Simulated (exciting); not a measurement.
# LiRh (P-6m2) in exciting: notebook, part 2 of 2

exciting sodium. Earlier steps stand in the parts before.

### Step 4. Band structure, LDA, spin-orbit coupling, no magnetisation

File input.xml:

```xml
<input>
  <title>LiRh</title>
  <structure speciespath="./" tshift="false">
    <crystal scale="1">
      <basevect>5.012121469997 0.000000000000 0.000000000000</basevect>
      <basevect>-2.506060734998 4.340624519866 0.000000000000</basevect>
      <basevect>0.000000000000 0.000000000000 8.176097384498</basevect>
    </crystal>
    <species speciesfile="Rh.xml" rmt="2.3">
      <atom coord="0.666666666700 0.333333333300 0.000000000000"/>
    </species>
    <species speciesfile="Li.xml" rmt="1.7">
      <atom coord="0.000000000000 0.000000000000 0.500000000000"/>
    </species>
  </structure>
  <groundstate do="fromscratch" ngridk="8 8 5" rgkmax="7" gmaxvr="14" lmaxapw="10" lmaxmat="10" lmaxvr="8" xctype="LDA_PW" stype="Fermi Dirac" swidth="0.00183747" nempty="50" ValenceRelativity="zora" epsengy="1e-05" epspot="1e-05" maxscl="60" outputlevel="normal">
    <spin spinorb="true"/>
  </groundstate>
  <properties>
    <bandstructure>
      <plot1d>
        <path steps="80">
          <point coord="0 0 0" label="G"/>
          <point coord="0.5 0 0" label="M"/>
          <point coord="0.3333333333 0.3333333333 0" label="K"/>
          <point coord="0 0 0" label="G"/>
          <point coord="0 0 0.5" label="A"/>
          <point coord="0.5 0 0.5" label="L"/>
          <point coord="0.3333333333 0.3333333333 0.5" label="H"/>
          <point coord="0 0 0.5" label="A" breakafter="true"/>
          <point coord="0.5 0 0.5" label="L"/>
          <point coord="0.5 0 0" label="M" breakafter="true"/>
          <point coord="0.3333333333 0.3333333333 0" label="K"/>
          <point coord="0.3333333333 0.3333333333 0.5" label="H"/>
        </path>
      </plot1d>
    </bandstructure>
    <dos nwdos="300" winddos="-0.6 0.5" inttype="tetra" ngrdos="100" nsmdos="0"/>
  </properties>
</input>
```

Potentials or basis: all-electron LAPW+lo, shipped species files, valence relativity zora.

Started as:

```console
$ OMP_NUM_THREADS=1 exciting_smp
```

INFO.OUT:

```text
================================================================================
EXCITING SODIUM started
[... 10 lines left out ...]

 Lattice vectors (cartesian) :
      5.0121214700      0.0000000000      0.0000000000
     -2.5060607350      4.3406245199      0.0000000000
      0.0000000000      0.0000000000      8.1760973845

 Reciprocal lattice vectors (cartesian) :
      1.2535979714      0.7237651262     -0.0000000000
      0.0000000000      1.4475302525      0.0000000000
      0.0000000000     -0.0000000000      0.7684822002

 Unit cell volume                           :     177.8770272387
 Brillouin zone volume                      :       1.3945039294

 Species :    1 (Rh)
     parameters loaded from                 :    Rh.xml
     name                                   :    rhodium
     nuclear charge                         :     -45.00000000
     electronic charge                      :      45.00000000
     atomic mass                            :  187585.25100000
     muffin-tin radius                      :       2.30000000
     # of radial points in muffin-tin       :     400

     atomic positions (lattice) :
       1 :   0.66666667  0.33333333  0.00000000

 Species :    2 (Li)
     parameters loaded from                 :    Li.xml
     name                                   :    lithium
     nuclear charge                         :      -3.00000000
     electronic charge                      :       3.00000000
     atomic mass                            :   12652.66897000
     muffin-tin radius                      :       1.70000000
     # of radial points in muffin-tin       :     250

     atomic positions (lattice) :
       1 :   0.00000000  0.00000000  0.50000000

 Total number of atoms per unit cell        :       2

 Spin treatment                             :    spin-polarised
 Spin-orbit coupling is included
 Global magnetic field (cartesian) :        0.00000000   0.00000000   0.00000000
 non-collinear magnetisation

 Number of Bravais lattice symmetries       :      24
 Number of crystal symmetries               :      12

 k-point grid                               :       8    8    5
 Total number of k-points                   :      45
 k-point set is reduced with crystal symmetries

 R^MT_min * |G+k|_max (rgkmax)              :       7.00000000
 Species with R^MT_min                      :       2 (Li)
 Maximum |G+k| for APW functions            :       4.11764706
 Maximum |G| for potential and density      :      14.00000000

 G-vector grid sizes                        :      24    24    40
 Total number of G-vectors                  :    8281

 Maximum angular momentum used for
     APW functions                          :      10
     computing H and O matrix elements      :      10
     potential and density                  :       8
     inner part of muffin-tin               :       2

 Total nuclear charge                       :     -48.00000000
 Total electronic charge                    :      48.00000000
 Total core charge                          :      28.00000000
 Total valence charge                       :      20.00000000

 Number of empty states                     :      50
 Total number of valence states             :     122

 Maximum Hamiltonian size                   :     237
 Maximum number of plane-waves              :     222
 Total number of local-orbitals             :      15

 Exchange-correlation type                  :       3
     Perdew-Wang, Phys. Rev. B 45, 13244 (1992)

 Smearing scheme                            :    Fermi-Dirac
[... 19 lines left out ...]
+ SCF iteration number :    1                                                  +
++++++++++++++++++++++++++++++++++++++++++++++++++++++++++++++++++++++++++++++++
 Total energy                               :     -4769.40430915
 _______________________________________________________________
 Fermi energy                               :         0.27957321
 Kinetic energy                             :      5000.42788206
 Coulomb energy                             :     -9634.25855556
 Exchange energy                            :      -131.16627140
 Correlation energy                         :        -4.40736425
 No external B-field energy in total energy

 DOS at Fermi energy (states/Ha/cell)       :        37.04647162

 Electron charges :
     core                                   :        28.00000000
     core leakage                           :         0.00000020
     valence                                :        20.00000000
     interstitial                           :         3.10079486
     charge in muffin-tin spheres :
                  atom     1    Rh          :        42.68628617
                  atom     2    Li          :         2.21291897
     total charge in muffin-tins            :        44.89920514
     total charge                           :        48.00000000

 Moments :
     interstitial                 :     0.00000000     0.00000000     0.00000000
     moment in muffin-tin spheres :
         atom     1    Rh         :     0.00000000     0.00000000    -0.00000000
         atom     2    Li         :    -0.00000000    -0.00000000    -0.00000000
     total moment in muffin-tins  :    -0.00000000    -0.00000000    -0.00000000
     total moment                 :     0.00000000     0.00000000     0.00000000

++++++++++++++++++++++++++++++++++++++++++++++++++++++++++++++++++++++++++++++++
+ SCF iteration number :    2                                                  +
++++++++++++++++++++++++++++++++++++++++++++++++++++++++++++++++++++++++++++++++
 Total energy                               :     -4790.91542268
 _______________________________________________________________
 Fermi energy                               :         0.23019092
 Kinetic energy                             :      4986.81483922
 Coulomb energy                             :     -9641.56921710
 Exchange energy                            :      -131.73491199
 Correlation energy                         :        -4.42613281
 No external B-field energy in total energy
[... 396 lines left out ...]
++++++++++++++++++++++++++++++++++++++++++++++++++++++++++++++++++++++++++++++++
+ SCF iteration number :   13                                                  +
++++++++++++++++++++++++++++++++++++++++++++++++++++++++++++++++++++++++++++++++
 Total energy                               :     -4788.13763908
 _______________________________________________________________
 Fermi energy                               :         0.23878259
 Kinetic energy                             :      4988.67555205
 Coulomb energy                             :     -9640.71489430
 Exchange energy                            :      -131.67428366
 Correlation energy                         :        -4.42401317
 No external B-field energy in total energy

 DOS at Fermi energy (states/Ha/cell)       :        55.62750271

 Electron charges :
     core                                   :        28.00000000
     core leakage                           :         0.00000019
     valence                                :        20.00000000
     interstitial                           :         2.64740508
     charge in muffin-tin spheres :
                  atom     1    Rh          :        43.19659833
                  atom     2    Li          :         2.15599658
     total charge in muffin-tins            :        45.35259492
     total charge                           :        48.00000000

 Moments :
     interstitial                 :     0.00000000    -0.00000000     0.00000000
     moment in muffin-tin spheres :
         atom     1    Rh         :    -0.00000000    -0.00000000     0.00000000
         atom     2    Li         :    -0.00000000     0.00000000     0.00000000
     total moment in muffin-tins  :    -0.00000000    -0.00000000     0.00000000
     total moment                 :    -0.00000000    -0.00000000     0.00000000

 RMS change in effective potential (target) :  0.136815E-07  ( 0.100000E-04)
 Absolute change in total energy   (target) :  0.135671E-05  ( 0.100000E-04)
 Charge distance                   (target) :  0.214373E-08  ( 0.100000E-04)

++++++++++++++++++++++++++++++++++++++++++++++++++++++++++++++++++++++++++++++++
| Convergency criteria checked for the last 2 iterations                       +
| Convergence targets achieved. Performing final SCF iteration                 +
++++++++++++++++++++++++++++++++++++++++++++++++++++++++++++++++++++++++++++++++
 Total energy                               :     -4788.13763846
 _______________________________________________________________
 Fermi energy                               :         0.23878259
 Kinetic energy                             :      4988.67555247
 Coulomb energy                             :     -9640.71489411
 Exchange energy                            :      -131.67428364
 Correlation energy                         :        -4.42401317
 No external B-field energy in total energy

 DOS at Fermi energy (states/Ha/cell)       :        55.62750374

 Electron charges :
     core                                   :        28.00000000
     core leakage                           :         0.00000019
     valence                                :        20.00000000
     interstitial                           :         2.64740510
     charge in muffin-tin spheres :
                  atom     1    Rh          :        43.19659832
                  atom     2    Li          :         2.15599658
     total charge in muffin-tins            :        45.35259490
     total charge                           :        48.00000000

 Moments :
     interstitial                 :     0.00000000    -0.00000000     0.00000000
     moment in muffin-tin spheres :
         atom     1    Rh         :     0.00000000    -0.00000000     0.00000000
         atom     2    Li         :    -0.00000000     0.00000000     0.00000000
     total moment in muffin-tins  :     0.00000000    -0.00000000     0.00000000
     total moment                 :     0.00000000    -0.00000000     0.00000000

++++++++++++++++++++++++++++++++++++++++++++++++++++++++++++++++++++++++++++++++
[... 9 lines left out ...]
| EXCITING SODIUM stopped                                                      =
================================================================================
```

Hardware: 1 thread of Arm Neoverse V2, shared host.

Results:

| Property | Result |
| --- | --- |
| Band gap on the k mesh | none (metal or under the smearing width) |
| All electrons inside the program's atomic spheres | Rh 43.20; Li 2.16 (radii Rh 2.3, Li 1.7 bohr) |

Levels at the corners of the path, in eV from the Fermi level:
| point | band 18 | band 19 | band 20 | band 21 | band 22 | band 23 |
| --- | --- | --- | --- | --- | --- | --- |
| Γ | -1.83 | 0.24 | 0.24 | 0.44 | 0.44 | 0.82 |
| M | -0.37 | 1.62 | 1.62 | 1.67 | 1.67 | 4.98 |
| K | -2.12 | -1.49 | -1.49 | 4.10 | 4.14 | 5.16 |
| Γ | -1.83 | 0.24 | 0.24 | 0.44 | 0.44 | 0.82 |
| A | -1.86 | -1.82 | -1.82 | 0.21 | 0.21 | 0.40 |
| L | -0.40 | 1.65 | 1.65 | 1.86 | 1.86 | 2.49 |
| H | -2.12 | -0.54 | -0.54 | 3.66 | 3.66 | 6.09 |
| A | -1.86 | -1.82 | -1.82 | 0.21 | 0.21 | 0.40 |
| L | -0.40 | 1.65 | 1.65 | 1.86 | 1.86 | 2.49 |
| M | -0.37 | 1.62 | 1.62 | 1.67 | 1.67 | 4.98 |
| K | -2.12 | -1.49 | -1.49 | 4.10 | 4.14 | 5.16 |
| H | -2.12 | -0.54 | -0.54 | 3.66 | 3.66 | 6.09 |

States per cell in windows of 0.5 eV (zero at the Fermi level; states under -8 eV left out):
| from (eV) | total |
| --- | --- |
| -8.0 | 0.00 |
| -7.5 | 0.00 |
| -7.0 | 0.00 |
| -6.5 | 0.00 |
| -6.0 | 0.05 |
| -5.5 | 0.10 |
| -5.0 | 0.36 |
| -4.5 | 0.72 |
| -4.0 | 0.65 |
| -3.5 | 1.59 |
| -3.0 | 0.80 |
| -2.5 | 0.98 |
| -2.0 | 1.56 |
| -1.5 | 0.98 |
| -1.0 | 1.31 |
| -0.5 | 0.94 |
| 0.0 | 0.48 |
| 0.5 | 0.39 |
| 1.0 | 0.38 |
| 1.5 | 0.41 |
| 2.0 | 0.37 |
| 2.5 | 0.35 |
| 3.0 | 0.35 |
| 3.5 | 0.28 |
| 4.0 | 0.19 |
| 4.5 | 0.20 |
| 5.0 | 0.27 |
| 5.5 | 0.19 |
| 6.0 | 0.08 |
| 6.5 | 0.03 |
| 7.0 | 0.18 |
| 7.5 | 0.47 |

Caveat: total energies with spin-orbit coupling aren't reliable in this program, so none is listed and the log's shouldn't be used.

### Step 5. Summary

| level | spin | k mesh | nempty | gap on the mesh (eV) |
| --- | --- | --- | --- | --- |
| PBE | SOC, no magnetisation | 8 × 8 × 5 | 50 | none |
| LDA | off | 11 × 11 × 6 | 14 | none |
| LDA | SOC, no magnetisation | 8 × 8 × 5 | 50 | none |

Alike in all rows: task band structure; potentials or basis all-electron LAPW+lo, shipped species files, valence relativity zora; cell as given; smearing fermi-dirac 0.05 eV; rgkmax 7.

Caveats: the free energy is that total less TS from the occupations (some runs); this treatment of relativity tilts energy against volume in heavier elements, by up to 2 % in the volume (some runs).

Compare energies only between runs with the same functional and basis.
